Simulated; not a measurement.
# Hf³⁺ in [Xe] 4f14 5d1: an all-electron calculation

Wanted: eigenvalues, radial structure and energy terms of the hafnium ion Hf3+.

Program: a radial shooting solver on a logarithmic mesh, Libxc functionals. Level of theory: Dirac Kohn-Sham, LDA (Slater exchange, Perdew-Wang correlation), spin-unpolarised, spherical densities, point nucleus; open shells are shared between the two j in proportion to 2j + 1. These are calculated values, not measurements, unless marked.

## (1) Starting point

| Item | Value |
| --- | --- |
| element | hafnium (Z = 72) |
| charge | +3 |
| electrons | 69 |
| configuration | [Xe] 4f14 5d1 |

Outer shells as boxes (Hund's rule):

Hf³⁺
```
[Xe] core
4f [↑↓][↑↓][↑↓][↑↓][↑↓][↑↓][↑↓]
5d [↑ ][  ][  ][  ][  ]
```

In the logs a row gives level, spin channel, occupation and eigenvalue; Etot, Ekin, Encl (electron-nucleus), Eh (Hartree) and Exc are energies, all in hartree; err is the last residual, it the number of iterations.

## (2) The run

Input:

```text
Z 72
configuration [Xe] 4f14 5d1
relativity Dirac
functional lda,pw
spin unpolarised
j_filling average
nucleus point
c 137.035999084
```

Standard output:

```text
1s1/2   1   2.0000       -2395.05635052
2s1/2   1   2.0000        -410.22003764
2p1/2   1   2.0000        -391.94669181
2p3/2   1   4.0000        -348.19166521
3s1/2   1   2.0000         -94.22205475
3p1/2   1   2.0000         -86.10738207
3p3/2   1   4.0000         -76.73309212
3d3/2   1   4.0000         -62.95707879
3d5/2   1   6.0000         -60.91085689
4s1/2   1   2.0000         -19.76319731
4p1/2   1   2.0000         -16.44026326
4p3/2   1   4.0000         -14.28703351
4d3/2   1   4.0000          -8.81737604
4d5/2   1   6.0000          -8.42310176
4f5/2   1   6.0000          -1.66879806
4f7/2   1   8.0000          -1.60439591
5s1/2   1   2.0000          -3.46911340
5p1/2   1   2.0000          -2.51851897
5p3/2   1   4.0000          -2.22315132
5d3/2   1   0.4000          -1.02270073
5d5/2   1   0.6000          -0.99677288
Etot -15086.992744668938
Ekin 16875.671903876362
Encl -37515.79718707818
Eh 5852.964738554266
Exc -299.8322000213898
err 1.034131803748159e-08
it 14
```

## (3) Shells

From the orbitals of this run (lengths in bohr):

| level | occupation | energy (eV) | <r> | outermost maximum (interpolated) | 90 % within | nodes |
| --- | --- | --- | --- | --- | --- | --- |
| 1s1/2 | 2 | -65173 | 0.01900 | 0.0119 | 0.0345 | 0 |
| 2s1/2 | 2 | -11162.7 | 0.07981 | 0.0683 | 0.125 | 1 |
| 2p1/2 | 2 | -10665.4 | 0.06614 | 0.0509 | 0.110 | 0 |
| 2p3/2 | 4 | -9474.8 | 0.07387 | 0.0576 | 0.120 | 0 |
| 3s1/2 | 2 | -2563.9 | 0.2084 | 0.193 | 0.306 | 2 |
| 3p1/2 | 2 | -2343.1 | 0.1982 | 0.180 | 0.298 | 1 |
| 3p3/2 | 4 | -2088.0 | 0.2126 | 0.194 | 0.318 | 1 |
| 3d3/2 | 4 | -1713.1 | 0.1864 | 0.152 | 0.290 | 0 |
| 3d5/2 | 6 | -1657.5 | 0.1908 | 0.156 | 0.296 | 0 |
| 4s1/2 | 2 | -537.78 | 0.4684 | 0.438 | 0.674 | 3 |
| 4p1/2 | 2 | -447.36 | 0.4747 | 0.438 | 0.692 | 2 |
| 4p3/2 | 4 | -388.77 | 0.5079 | 0.468 | 0.739 | 2 |
| 4d3/2 | 4 | -239.93 | 0.5288 | 0.466 | 0.795 | 1 |
| 4d5/2 | 6 | -229.20 | 0.5404 | 0.475 | 0.812 | 1 |
| 5s1/2 | 2 | -94.399 | 1.131 | 1.01 | 1.63 | 4 |
| 5p1/2 | 2 | -68.532 | 1.253 | 1.10 | 1.83 | 3 |
| 5p3/2 | 4 | -60.495 | 1.355 | 1.18 | 1.98 | 3 |
| 4f5/2 | 6 | -45.410 | 0.6670 | 0.451 | 1.13 | 0 |
| 4f7/2 | 8 | -43.658 | 0.6791 | 0.456 | 1.15 | 0 |
| 5d3/2 | 0.4 | -27.829 | 1.904 | 1.56 | 2.89 | 2 |
| 5d5/2 | 0.6 | -27.124 | 1.950 | 1.60 | 2.96 | 2 |

The radial density on a logarithmic grid:

| r (bohr) | 4πr²ρ (e/bohr) |
| --- | --- |
| 0.000697 | 3.936 |
| 0.00107 | 7.773 |
| 0.00167 | 15.08 |
| 0.00257 | 27.61 |
| 0.00399 | 47.57 |
| 0.00614 | 72.83 |
| 0.00954 | 95.45 |
| 0.0147 | 100.5 |
| 0.0226 | 90.57 |
| 0.0351 | 100.7 |
| 0.0541 | 129.6 |
| 0.0841 | 110.9 |
| 0.129 | 108.5 |
| 0.201 | 104.6 |
| 0.310 | 59.12 |
| 0.477 | 68.61 |
| 0.741 | 30.54 |
| 1.14 | 13.88 |
| 1.77 | 4.165 |
| 2.73 | 0.4448 |
| 4.24 | 0.01910 |

Radial Coulomb (F) and exchange (G) integrals, eV:

| integral | shells | value |
| --- | --- | --- |
| F0 | 5d5/2, 5d5/2 | 12.613 |
| F2 | 5d5/2, 5d5/2 | 6.593 |
| F4 | 5d5/2, 5d5/2 | 4.350 |
| F0 | 5d5/2, 5d3/2 | 12.762 |
| F2 | 5d5/2, 5d3/2 | 6.664 |
| F4 | 5d5/2, 5d3/2 | 4.394 |
| G0 | 5d5/2, 5d3/2 | 12.741 |
| G2 | 5d5/2, 5d3/2 | 6.659 |
| G4 | 5d5/2, 5d3/2 | 4.392 |
| F0 | 5d5/2, 4f7/2 | 16.190 |

X-ray form factor f at sin θ/λ (1/Å): 0.05: 68.39, 0.15: 64.06, 0.25: 57.51, 0.4: 47.65, 0.6: 37.42, 1: 24.51, 1.5: 17.01.

## (4) Results

```
                        quantity                   value
                    total energy     -15086.9927 hartree
exchange-correlation share of it                  1.99 %
                            −T/E                  1.1186
          highest occupied level       5d5/2, -27.124 eV
    most extended occupied level  5d5/2, <r> = 1.95 bohr
 radius at density 0.001 e/bohr³               3.28 bohr
    maxima of the radial density                       4
         ionisation energy, NIST    33.37 (semi-emp.) eV
```

The radial density shows 4 maxima for 5 occupied principal shells; where shells overlap, one shows as a shoulder or not at all. −T/E is 1.119: with relativity the kinetic term as defined here no longer equals −E. Minus the highest eigenvalue, 27.124 eV, is 81 % of the tabulated ionisation energy (33.37 eV); the potential of a semilocal functional falls off too fast, so its top eigenvalue is too shallow. Spin polarisation and multiplet splitting are left out. Sharing an open shell by 2j + 1 raises it above the true ground level by a part of the spin-orbit splitting, which enters the differences from NIST.

Timing: the run behind this took 0.24 s on one thread (processor not recorded).
